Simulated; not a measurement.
# Yb6Ir: a trial structure relaxed

Aim: relax a trial structure of Yb6Ir and see where it ends.

Method: DFT PBE, scalar-relativistic, plane waves, PAW.

### 1 Starting point

It takes space group Fm-3m (No. 225, cubic). Conventional cell: a = 8.660 Å, b = 8.660 Å, c = 8.660 Å, α = 90.00°, β = 90.00°, γ = 90.00°. Around Yb (site symmetry mmm) lie 8 Yb at 3.06 Å and 2 Ir at 3.06 Å. Ir (site symmetry m-3m) has 12 Yb at 3.06 Å as nearest neighbours.

Coordinates:

```cif
data_structure
_symmetry_space_group_name_H-M 'P 1'
_symmetry_Int_Tables_number 1
_cell_length_a 6.1238
_cell_length_b 6.1238
_cell_length_c 6.1238
_cell_angle_alpha 60.000
_cell_angle_beta 60.000
_cell_angle_gamma 60.000
_cell_volume 162.39
loop_
_atom_site_label
_atom_site_type_symbol
_atom_site_fract_x
_atom_site_fract_y
_atom_site_fract_z
_atom_site_occupancy
Yb1 Yb 0.50000 0.50000 0.00000 1
Yb2 Yb 0.50000 0.00000 0.50000 1
Yb3 Yb 0.00000 0.00000 0.50000 1
Yb4 Yb 0.00000 0.50000 0.00000 1
Yb5 Yb 0.00000 0.50000 0.50000 1
Yb6 Yb 0.50000 0.00000 0.00000 1
Ir1 Ir 0.00000 0.00000 0.00000 1
```

Recipe of the guess: species swapped into a database cell of Zn6Mo (Fm-3m, No. 225), with Yb on the Zn sites and Ir on the Mo sites. Lengths come from tabulated atomic sizes and are only a guess.

### 2 The guess as it stands, on a coarse mesh

input.yaml reads:

```yaml
crystal:
  lattice:
    - [0.0, 4.33018548, 4.33018548]
    - [4.33018548, 0.0, 4.33018548]
    - [4.33018548, 4.33018548, 0.0]
  atoms:
    - { symbol: Yb, position: [0.5, 0.5, 0.0] }
    - { symbol: Yb, position: [0.5, 0.0, 0.5] }
    - { symbol: Yb, position: [0.0, 0.0, 0.5] }
    - { symbol: Yb, position: [0.0, 0.5, 0.0] }
    - { symbol: Yb, position: [0.0, 0.5, 0.5] }
    - { symbol: Yb, position: [0.5, 0.0, 0.0] }
    - { symbol: Ir, position: [0.0, 0.0, 0.0] }
basis:
  ecutwfc: 420
kpoints:
  mp_grid: { grid: [4, 4, 4] }
hamiltonian:
  xc: pbe
scf:
  occupations: { method: gaussian, width: 0.1 }
  lower_state_search: "off"
output:
  forces: true
  stress: true
  eigenvalues: true
```

Launch:

```sh
dft run input.yaml --threads 1 --pin off --max-ram 2048MiB --backend cpu --events-out ev --progress --plain --runs-dir out
```

Standard output (excerpt; [...] marks lines left out):

```text
[...]
SCF converged after 10 iterations
Free energy (F): -94703.031743 eV
[...]
E sigma→0 (E₀):  -94703.009095 eV
Entropy (-TS):   -0.045295 eV (-6.471 meV/atom)
Fermi energy:    16.624394 eV
[...]
--- Forces (eV/Å), atoms counted from 1 ---
  atom   1  Yb     0.00000000    -0.00000000    -0.00000000
  atom   2  Yb     0.00000000    -0.00000000    -0.00000000
  atom   3  Yb     0.00000000    -0.00000000    -0.00000000
  atom   4  Yb     0.00000000    -0.00000000     0.00000000
  atom   5  Yb     0.00000000    -0.00000000     0.00000000
  atom   6  Yb     0.00000000    -0.00000000     0.00000000
  atom   7  Ir    -0.00000000     0.00000000     0.00000000
[...]
--- Stress (GPa, compression-positive) ---
       12.892305      -0.000000       0.000000
        0.000000      12.892305       0.000000
        0.000000      -0.000000      12.892305
  P = ⅓ Tr σ = 12.8923 GPa (128.923 kbar)
--- Band table (eV; the first three rows and the last of 8) ---
[...]
```

It took 9.9 s on 1 thread of Arm Neoverse V2, shared host; peak memory 0.49 GiB.

Read-out: pressure 12.9 GPa, largest force 0.00 eV/Å, gap on this mesh none (metal). A cheap, loose relaxation comes first.

### 3 A loose first relaxation

input.yaml: that of step 2 with these lines changed.

```diff
@@ -26 +26,6 @@
   eigenvalues: true
+relax:
+  adjacent_minimum: "off"
+  f_tol: 0.04
+  max_steps: 70
+  cell: { stress_tol: 0.4 }
```

Launch:

```sh
dft run input.yaml --threads 1 --pin off --max-ram 2048MiB --backend cpu --events-out ev --progress --plain --runs-dir out
```

Standard output:

```text
Warning: RAYON_NUM_THREADS=1 ignored (pool sized by the plan → 1); use --threads N
Engine: dft, aarch64-unknown-linux-gnu
Pseudopotentials: kind: paw
Pseudopotential: Yb, paw, valence charge 24, recommended cutoff 420 eV (normal), Yb.paw
Pseudopotential: Ir, paw, valence charge 17, recommended cutoff 420 eV (normal), Ir.paw
Functional definition: PBE
  parameter kappa = 0.804
  parameter beta = 0.06672455060314922
  exchange = pbe_x(kappa = kappa, mu = beta*pi^2/3)
  correlation = pbe_c(beta = beta)
Crystal: 7 atoms, lattice volume = 162.386 Å³
Basis set: ecut = 420 eV, 3143 PW (Γ), exchange–correlation on 90×90×90 points (8 copies of the dense FFT grid, shifted against one another)
Bands: 97, of which v1, the nominal top of the filled ones, is band 81 counted from 1 (80 counted from 0)
Symmetry: 48 space group operations
Space group: Fm-3m (ITA 225), of the structure as read, at distance tolerance 5.5e-5 Å
k-points: 8 of 64
Non-local potential: Yb, projectors of the file, l = 0: 3, l = 1: 2, l = 2: 2, l = 3: 3
Non-local potential: Ir, projectors of the file, l = 0: 3, l = 1: 2, l = 2: 2, l = 3: 1
PAW form: soft (Blöchl's): semilocal exchange-correlation on the pseudo side does not see the compensation charge
PAW one-centre angular grid: Yb, 590 points (default); XC on 64 Gauss nodes
PAW one-centre angular grid: Ir, 590 points (default); XC on 64 Gauss nodes
Initial density: superposition of atomic densities (neutral atoms: chi_scale 0, normalization atom), corrected by the library's trained network
Initial wavefunctions: pseudopotential atomic-orbital guess
Functional: x = pbe(κ = 0.804, μ = 0.2195149727645171), c = pbe(β = 0.06672455060314922)
SCF iter   1: F=—  HF=-94703.087031 eV  |F-HF|=—  |Δ(HF+E_count)|=         —  Δρ=8.56e-3  dr2=3.12e-1  ethr=1.77e-3  ⟨swp⟩=6.0  Hψ=3219  notcnv=0  defer=1
preconditioner: auto → LDOS  [metal: Δε(μ)=0.054 eV  Ē_g=9.039 eV  σ=0.100 eV  W_gap=0.29  n_scr=58 (ndim 8)  ℏωp=34.6 eV  f_vac=0.014  D(μ)=8.73/eV (n_scr^D=64)  β→1.0]
SCF iter   2: F=—  HF=-94703.041151 eV  |F-HF|=—  |Δ(HF+E_count)|=   4.59e-2  Δρ=5.11e-3  dr2=7.05e-2  ethr=1.94e-4  ⟨swp⟩=2.8  Hψ=1592  notcnv=0  defer=42
preconditioner: auto → Kerker (q_TF=auto, 2.724 Å⁻¹)  [metal: Δε(μ)=0.036 eV  Ē_g=9.031 eV  σ=0.100 eV  W_gap=0.20  n_scr=58 (ndim 8)  ℏωp=34.6 eV  f_vac=0.008  D(μ)=9.41/eV (n_scr^D=88)  β→0.5]
SCF iter   3: F=—  HF=-94703.034478 eV  |F-HF|=—  |Δ(HF+E_count)|=   6.67e-3  Δρ=3.91e-3  dr2=2.24e-2  ethr=4.38e-5  ⟨swp⟩=2.0  Hψ=1157  notcnv=0  defer=42
SCF iter   4: F=—  HF=-94703.031959 eV  |F-HF|=—  |Δ(HF+E_count)|=   2.52e-3  Δρ=1.36e-3  dr2=2.97e-3  ethr=1.39e-5  ⟨swp⟩=1.2  Hψ=898  notcnv=0  defer=21
SCF iter   5: F=—  HF=-94703.031574 eV  |F-HF|=—  |Δ(HF+E_count)|=   3.85e-4  Δρ=2.85e-4  dr2=1.60e-4  ethr=1.85e-6  ⟨swp⟩=2.2  Hψ=1166  notcnv=0  defer=21
SCF iter   6: F=—  HF=-94703.031568 eV  |F-HF|=—  |Δ(HF+E_count)|=   5.30e-6  Δρ=9.22e-5  dr2=1.65e-5  ethr=9.91e-8  ⟨swp⟩=2.1  Hψ=1258  notcnv=0  defer=18
SCF iter   7: F=—  HF=-94703.031745 eV  |F-HF|=—  |Δ(HF+E_count)|=   1.76e-4  Δρ=5.87e-5  dr2=6.46e-6  ethr=1.02e-8  ⟨swp⟩=2.0  Hψ=1332  notcnv=0  defer=18
SCF iter   8: F=—  HF=-94703.031743 eV  |F-HF|=—  |Δ(HF+E_count)|=   1.92e-6  Δρ=1.79e-5  dr2=9.76e-7  ethr=4.01e-9  ⟨swp⟩=2.0  Hψ=1312  notcnv=0  defer=18
SCF iter   9: F=—  HF=-94703.031743 eV  |F-HF|=—  |Δ(HF+E_count)|=   2.16e-7  Δρ=9.18e-6  dr2=1.68e-7  ethr=6.06e-10  ⟨swp⟩=2.0  Hψ=1313  notcnv=0  defer=16
SCF iter  10: F=-94703.031743 eV  HF=-94703.031743 eV  |F-HF|=4.68e-8  |Δ(HF+E_count)|=   1.37e-8  Δρ=3.60e-6  dr2=2.44e-8  ethr=6.21e-11  ⟨swp⟩=11.6  Hψ=4514  notcnv=0
SCF 1 converged in 10 iterations: F = -94703.031743 eV  dr2 = 2.44e-8
relax step   1: F+E_penalty+E_count = -94703.03174275 eV  Δ(F+E_penalty+E_count) = +0.000e0 eV  max|allowed force component| = 8.272e-29 eV/Å  Δτ_max = 0.0000 Å  P = +12.892 GPa  Ω = 162.386 Å³  (10 SCF iters, dr2 threshold 1.00e-7 eV, accepted)
[... 20 lines left out ...]
relax step   2: F+E_penalty+E_count = -94704.26050235 eV  Δ(F+E_penalty+E_count) = -1.229e0 eV  max|allowed force component| = 4.442e-28 eV/Å  Δτ_max = 0.0000 Å  P = +3.998 GPa  Ω = 187.312 Å³  energy of the carried Pulay correction = -6.288e-3 eV  (13 SCF iters, dr2 threshold 7.00e-7 eV, accepted)
[... 18 lines left out ...]
relax step   3: F+E_penalty+E_count = -94704.46757631 eV  Δ(F+E_penalty+E_count) = -2.071e-1 eV  max|allowed force component| = 6.149e-29 eV/Å  Δτ_max = 0.0000 Å  P = +1.020 GPa  Ω = 201.160 Å³  energy of the carried Pulay correction = -9.412e-3 eV  (13 SCF iters, dr2 threshold 7.00e-7 eV, accepted)
[... 15 lines left out ...]
relax step   4: F+E_penalty+E_count = -94704.48457520 eV  Δ(F+E_penalty+E_count) = -1.700e-2 eV  max|allowed force component| = 3.793e-28 eV/Å  Δτ_max = 0.0000 Å  P = +0.108 GPa  Ω = 206.385 Å³  energy of the carried Pulay correction = -1.053e-2 eV  (9 SCF iters, dr2 threshold 7.00e-7 eV, accepted)
[... 13 lines left out ...]
relax step   5: F+E_penalty+E_count = -94704.50106435 eV  Δ(F+E_penalty+E_count) = -1.649e-2 eV  max|allowed force component| = 3.071e-28 eV/Å  Δτ_max = 0.0000 Å  P = +0.214 GPa  Ω = 206.385 Å³  stress off target by 2.14e-1 GPa  SCF on the basis re-selected at this cell (its energy is not comparable with the rows above)  (9 SCF iters)
basis re-selected at this cell: Δ(F+E_penalty+E_count) = -1.649e-2 eV, ΔP = +0.106 GPa vs the last step (what re-selecting the basis moved, of the pressure what is left beyond the Pulay correction that the steps carried, after the strain that the cell walked since its last selection, with what the two solves' SCF thresholds leave and, on support functions, any second-order correction that the steps lacked; it is no measure of the basis error at this ecutwfc). This SCF's stress stands 2.14e-1 GPa from its target on what of the cell is left free (relax.cell.stress_tol is 4.00e-1 GPa) and its largest allowed force component is 3.07e-28 eV/Å (relax.f_tol is 4.00e-2 eV/Å): within both
SCF converged after 9 iterations
Free energy (F): -94704.501064 eV
Harris-Foulkes:  -94704.501064 eV  (|F-HF|=6.98e-10)
Internal energy: -94704.436145 eV  (E = F + TS)
E sigma→0 (E₀):  -94704.468605 eV
Entropy (-TS):   -0.064919 eV (-9.274 meV/atom)
Fermi energy:    12.619055 eV
--- Per-component energies (eV) ---
  E_band       = 21.593597
  E_kinetic    = 2766.342533
  E_local      = -38535.655953  (includes V_loc(G=0)·N_el)
  E_nonlocal   = 3350.247756
  E_hartree    = 16740.354021
  E_xc         = -1253.507610
  E_vxc        = -1527.616790  (∫ρ·V_xc dr)
  E_paw        = -53334.215877  (= ΣΔE_a)
  E_vpaw       = 487.576664  (= ΣTr[D̂ρ^β])
  E_aug_tail   = 0.000077  (compensation charges beyond the density's cutoff)
  E_ewald      = -24438.001092
  E_smearing   = -0.064919  (= −TS)
  E_closure    = -0.000000  (closes the sum)
  Σ components = -94704.501064   (vs F -94704.501064, Δ=0.00e0)
--- Forces (eV/Å), atoms counted from 1 ---
  atom   1  Yb    -0.00000000    -0.00000000     0.00000000
  atom   2  Yb    -0.00000000     0.00000000     0.00000000
  atom   3  Yb    -0.00000000    -0.00000000     0.00000000
  atom   4  Yb    -0.00000000     0.00000000    -0.00000000
  atom   5  Yb    -0.00000000     0.00000000     0.00000000
  atom   6  Yb    -0.00000000     0.00000000    -0.00000000
  atom   7  Ir     0.00000000    -0.00000000    -0.00000000
  max |Σ_I F_I| component: 1.13e-27 eV/Å
--- Stress (GPa, compression-positive) ---
        0.213592       0.000000       0.000000
        0.000000       0.213592       0.000000
        0.000000      -0.000000       0.213592
  P = ⅓ Tr σ = 0.2136 GPa (2.136 kbar)
--- Band table (eV; the first three rows and the last of 8) ---
  k-point 0: bands = ["-78.3969", "-38.8340", "-38.7846", "-38.7846", "-38.7846", "-38.7605", "-38.7605", "-35.2562", "-35.2562", "-35.2562", "-11.8007", "-11.5297", "-11.5297", "-11.5297", "-11.3999", "-11.3999", "-11.3999", "-11.0769", "-11.0769", "-11.0769", "-10.9572", "-10.9572", "-10.8818", "-10.8818", "-10.8818", "-10.8381", "-10.8381", "-10.8381", "7.0658", "10.0301", "10.1520", "10.1520", "10.1520", "10.4730", "10.4730", "11.3529", "12.0736", "12.1522", "12.1522", "12.1522", "12.1630", "12.2040", "12.2040", "12.2040", "12.2075", "12.2075", "12.2075", "12.2157", "12.2157", "12.2437", "12.2437", "12.2437", "12.2486", "12.2486", "12.2486", "12.2737", "12.2737", "12.2737", "12.3015", "12.3015", "12.3015", "12.3330", "12.3330", "12.3330", "12.3361", "12.3361", "12.3361", "12.3458", "12.3458", "12.3624", "12.3624", "12.3624", "12.3717", "12.3717", "12.3975", "12.3975", "12.3975", "12.4205", "12.4205", "12.4205", "12.4222", "13.9265", "13.9265", "13.9265", "13.9740", "13.9740", "14.0835", "14.0835", "14.0835", "14.1492", "15.7479", "15.7479", "15.7479", "16.0590", "16.0590", "16.0590", "17.2538"]
[... 3 lines left out ...]
--- Relaxed structure (4 steps of the walk, 4 accepted, 1 SCFs on fresh bases) ---
  F+E_penalty+E_count = -94704.50106435 eV   max|allowed force component| = 3.071e-28 eV/Å   (the final SCF, on the basis selected at the relaxed cell)
  cell:  # Å, volume = 206.3849 Å³
    - [1.8697129310161307e-33, 4.690465462645504, 4.690465462645504]
    - [4.690465462645504, 1.5823518617781228e-33, 4.690465462645504]
    - [4.690465462645504, 4.690465462645504, 1.209653262887616e-34]
  atoms:
    - { symbol: Yb, position: [0.5000000000000001, 0.5000000000000001, 0.0] }
    - { symbol: Yb, position: [0.5000000000000001, 0.0, 0.5000000000000002] }
    - { symbol: Yb, position: [7.65529577917022e-36, 7.65529577917022e-36, 0.5000000000000001] }
    - { symbol: Yb, position: [0.0, 0.5000000000000001, 0.0] }
    - { symbol: Yb, position: [0.0, 0.5000000000000001, 0.5000000000000002] }
    - { symbol: Yb, position: [0.5000000000000001, 0.0, 0.0] }
    - { symbol: Ir, position: [8.42627754038045e-36, -6.473796932483688e-36, -1.956617221225054e-36] }
```

Wall time 72 s (1 thread of Arm Neoverse V2, shared host); peak memory 0.54 GiB.

Step by step:

| step | energy from step 1 (eV/cell) | largest force component (eV/Å) | pressure (GPa) | volume (Å³) |
| --- | --- | --- | --- | --- |
| 1 | 0.0000 | 0.0000 | 12.89 | 162.39 |
| 2 | -1.2288 | 0.0000 | 4.00 | 187.31 |
| 3 | -1.4358 | 0.0000 | 1.02 | 201.16 |
| 4 | -1.4528 | 0.0000 | 0.11 | 206.38 |
| 5 | -1.4693 | 0.0000 | 0.21 | 206.38 |

Step 1 is the start. Step 5 repeats the geometry before it on a plane-wave basis chosen anew for that cell, so its energy need not be comparable with the rows above.

Lengths and angles in the start's conventional setting:

|  | before | after | change |
| --- | --- | --- | --- |
| a (Å) | 8.660 | 9.381 | +8.3 % |
| b (Å) | 8.660 | 9.381 | +8.3 % |
| c (Å) | 8.660 | 9.381 | +8.3 % |
| volume (Å³/atom) | 23.20 | 29.48 | +27.1 % |
| shortest distance (Å) | 3.062 | 3.317 | +8.3 % |
| space group (0.01 Å) | Fm-3m | Fm-3m | same |

Forces and stress were held to the start's 48 operations: a distortion of lower symmetry was not tested.

### 4 Final relaxation

The end of the coarse run is made exact in the group found at a tolerance of 0.06 Å and reduced to its primitive cell.

input.yaml reads:

```yaml
crystal:
  lattice:
    - [0.0, 4.6904654626, 4.6904654626]
    - [4.6904654626, 0.0, 4.6904654626]
    - [4.6904654626, 4.6904654626, 0.0]
  atoms:
    - { symbol: Yb, position: [0.5, 0.5, 0.0] }
    - { symbol: Yb, position: [0.5, 0.0, 0.5] }
    - { symbol: Yb, position: [0.0, 0.0, 0.5] }
    - { symbol: Yb, position: [0.0, 0.5, 0.0] }
    - { symbol: Yb, position: [0.0, 0.5, 0.5] }
    - { symbol: Yb, position: [0.5, 0.0, 0.0] }
    - { symbol: Ir, position: [0.0, 0.0, 0.0] }
basis:
  ecutwfc: 420
kpoints:
  mp_grid: { grid: [8, 8, 8] }
hamiltonian:
  xc: pbe
scf:
  occupations: { method: gaussian, width: 0.1 }
output:
  forces: true
  stress: true
  eigenvalues: true
relax:
  adjacent_minimum: "off"
  f_tol: 0.01
  max_steps: 80
  cell: { stress_tol: 0.05 }
```

Launch:

```sh
dft run input.yaml --threads 1 --pin off --max-ram 2048MiB --backend cpu --events-out ev --progress --plain --runs-dir out
```

Standard output (excerpt; [...] marks lines left out):

```text
Warning: RAYON_NUM_THREADS=1 ignored (pool sized by the plan → 1); use --threads N
[...]
Pseudopotentials: kind: paw
Pseudopotential: Yb, paw, valence charge 24, recommended cutoff 420 eV (normal), Yb.paw
Pseudopotential: Ir, paw, valence charge 17, recommended cutoff 420 eV (normal), Ir.paw
Functional definition: PBE
[...]
Crystal: 7 atoms, lattice volume = 206.385 Å³
Basis set: ecut = 420 eV, 4015 PW (Γ), exchange–correlation on 90×90×90 points (8 copies of the dense FFT grid, shifted against one another)
Bands: 97, of which v1, the nominal top of the filled ones, is band 81 counted from 1 (80 counted from 0)
Symmetry: 48 space group operations
Space group: Fm-3m (ITA 225), of the structure as read, at distance tolerance 5.9e-5 Å
k-points: 29 of 512
[...]
SCF iter   1: F=—  HF=-94704.563243 eV  |F-HF|=—  |Δ(HF+E_count)|=         —  Δρ=1.30e-2  dr2=4.43e-1  ethr=1.77e-3  ⟨swp⟩=6.4  Hψ=11917  notcnv=0  defer=2
[...]
       -0.000000       0.018245      -0.000000
       -0.000000      -0.000000       0.018245
  P = ⅓ Tr σ = 0.0182 GPa (0.182 kbar)
--- Band table (eV; the first three rows and the last of 29) ---
[...]
--- Relaxed structure (2 steps of the walk, 2 accepted, 1 SCFs on fresh bases) ---
  F+E_penalty+E_count = -94704.49166048 eV   max|allowed force component| = 8.895e-29 eV/Å   (the final SCF, on the basis selected at the relaxed cell)
  cell:  # Å, volume = 207.7075 Å³
    - [8.996516245581277e-35, 4.70046399695971, 4.70046399695971]
    - [4.70046399695971, -1.512688572265878e-35, 4.70046399695971]
    - [4.70046399695971, 4.70046399695971, -5.254602408923577e-35]
  atoms:
    - { symbol: Yb, position: [0.5, 0.5, 0.0] }
    - { symbol: Yb, position: [0.5, 0.0, 0.5] }
    - { symbol: Yb, position: [-2.7317139634443718e-36, -2.7317139634443718e-36, 0.5] }
    - { symbol: Yb, position: [0.0, 0.5, 0.0] }
    - { symbol: Yb, position: [0.0, 0.5, 0.5] }
    - { symbol: Yb, position: [0.5, 0.0, 0.0] }
    - { symbol: Ir, position: [3.045551720286145e-37, -3.9238926552903e-37, -2.720947461697653e-37] }
```

It took 2.4 min on 1 thread of Arm Neoverse V2, shared host; peak memory 0.74 GiB.

Relaxation path:

| step | E - E(step 1) (eV/cell) | largest force component (eV/Å) | pressure (GPa) | volume (Å³) |
| --- | --- | --- | --- | --- |
| 1 | 0.0000 | 0.0000 | 0.22 | 206.38 |
| 2 | -0.0006 | 0.0000 | 0.02 | 207.71 |
| 3 | -0.0009 | 0.0000 | 0.02 | 207.71 |

Step 1 is the start. Step 3 repeats the geometry before it on a plane-wave basis chosen anew for that cell, so its energy need not be comparable with the rows above.

Lengths and angles in the start's conventional setting:

|  | before | after | change |
| --- | --- | --- | --- |
| a (Å) | 9.381 | 9.401 | +0.2 % |
| b (Å) | 9.381 | 9.401 | +0.2 % |
| c (Å) | 9.381 | 9.401 | +0.2 % |
| volume (Å³/atom) | 29.48 | 29.67 | +0.6 % |
| shortest distance (Å) | 3.317 | 3.324 | +0.2 % |
| space group (0.01 Å) | Fm-3m | Fm-3m | same |

Forces and stress were held to the start's 48 operations: a distortion of lower symmetry was not tested.

### 5 Changed: xc_grid 4, hubbard.sites [{species: Yb, l: f, u_eff: 3.0}], hubbard.double_counting fll, accuracy high, ecutwfc left out

input.yaml: that of step 4 with these lines changed.

```diff
@@ -14,3 +14,3 @@
 basis:
-  ecutwfc: 420
+  xc_grid: 4
 kpoints:
@@ -19,2 +19,3 @@
   xc: pbe
+  hubbard: { sites: [{ species: Yb, l: f, u_eff: 3.0 }], double_counting: fll }
 scf:
@@ -23,4 +24,4 @@
   forces: true
+  eigenvalues: true
   stress: true
-  eigenvalues: true
 relax:
@@ -30 +31,2 @@
   cell: { stress_tol: 0.05 }
+accuracy: high
```

Launch:

```sh
dft run input.yaml --threads 1 --pin off --max-ram 2048MiB --backend cpu --events-out ev --progress --plain --runs-dir out
```

Standard output (excerpt; [...] marks lines left out):

```text
Warning: RAYON_NUM_THREADS=1 ignored (pool sized by the plan → 1); use --threads N
Yb: projections on atomic orbitals take those of the free atom [Kr 4d10] 4f14 5s2 5p6 5d0 6s2, of charge +0.00 (hamiltonian.pseudopotentials.projection_atoms); the dataset's partial waves leave at most 1.5e-4 of an orbital's norm unspanned inside its sphere
Ir: projections on atomic orbitals take those of the free atom [Kr 4d10 4f14] 5s2 5p6 5d7 6s2, of charge +0.00 (hamiltonian.pseudopotentials.projection_atoms); the dataset's partial waves leave at most 8.4e-5 of an orbital's norm unspanned inside its sphere
[...]
Pseudopotentials: kind: paw
Pseudopotential: Yb, paw, valence charge 24, recommended cutoff 420 eV (normal), Yb.paw
Pseudopotential: Ir, paw, valence charge 17, recommended cutoff 420 eV (normal), Ir.paw
Functional definition: PBE
[...]
Crystal: 7 atoms, lattice volume = 206.385 Å³
[...]
       -0.000000      -0.000000       0.037004
  P = ⅓ Tr σ = 0.0370 GPa (0.370 kbar)
--- Band table (eV; the first three rows and the last of 29) ---
[...]
Occupation matrices written to <dir>
--- Relaxed structure (3 steps of the walk, 3 accepted, 1 SCFs on fresh bases) ---
  F+E_penalty+E_count = -94702.99980047 eV   max|allowed force component| = 1.775e-27 eV/Å   (the final SCF, on the basis selected at the relaxed cell)
  cell:  # Å, volume = 219.2080 Å³
    - [-2.4123401968240052e-34, 4.785663583880454, 4.785663583880455]
    - [4.785663583880454, -2.2371867831932197e-34, 4.785663583880455]
    - [4.785663583880454, 4.785663583880454, -2.3406865276114116e-34]
  atoms:
    - { symbol: Yb, position: [0.5, 0.5, 0.0] }
    - { symbol: Yb, position: [0.5, 0.0, 0.5] }
    - { symbol: Yb, position: [-1.3044835436409596e-35, -1.3044835436409596e-35, 0.5] }
    - { symbol: Yb, position: [0.0, 0.5, 0.0] }
    - { symbol: Yb, position: [0.0, 0.5, 0.5] }
    - { symbol: Yb, position: [0.5, 0.0, 0.0] }
    - { symbol: Ir, position: [2.0316407716568786e-36, -1.955263298963908e-36, -2.2913241783969667e-36] }
```

Run time: 4.4 min. Hardware: 1 thread of Arm Neoverse V2, shared host; peak memory 1.6 GiB.

```tsv
run	ending	energy change	pressure (GPa)	gap (eV)	force (eV/Å)	cycles	time
step 4	converged	0	0.0	0.00	0.00	-	2.4 min
variant	converged	+213.1 meV/atom (U changed: no physical gain or loss)	0.0	0.00	0.00	-	4.4 min
```

Changing the numerical grids, Hubbard U and accuracy level moves the energy by +213.1 meV/atom, and the final volume goes from 207.71 to 219.21 Å³. The U term adds an energy of its own, so the shift says nothing about which run is better. Cost: 4.4 min against 2.4 min.

### 6 Results

| quantity | value |
| --- | --- |
| symmetry at the end (tolerance 0.05 Å) | space group Fm-3m (No. 225) |
| conventional cell | a = 9.401 Å, b = 9.401 Å, c = 9.401 Å, α = 90.00°, β = 90.00°, γ = 90.00° |
| volume | 29.67 Å³/atom |
| energy over the elements | +0.14 eV/atom |
| gap on the mesh | none (metal) |

In words: The space group Fm-3m (No. 225) is kept, and the volume per atom grows by 27.9 % from the first guess. With a positive formation energy it can't be a ground state. No finished test with a distortion of lower symmetry is shown, so the end may be a saddle point. Spin-orbit coupling is left out for Ir, Yb. 
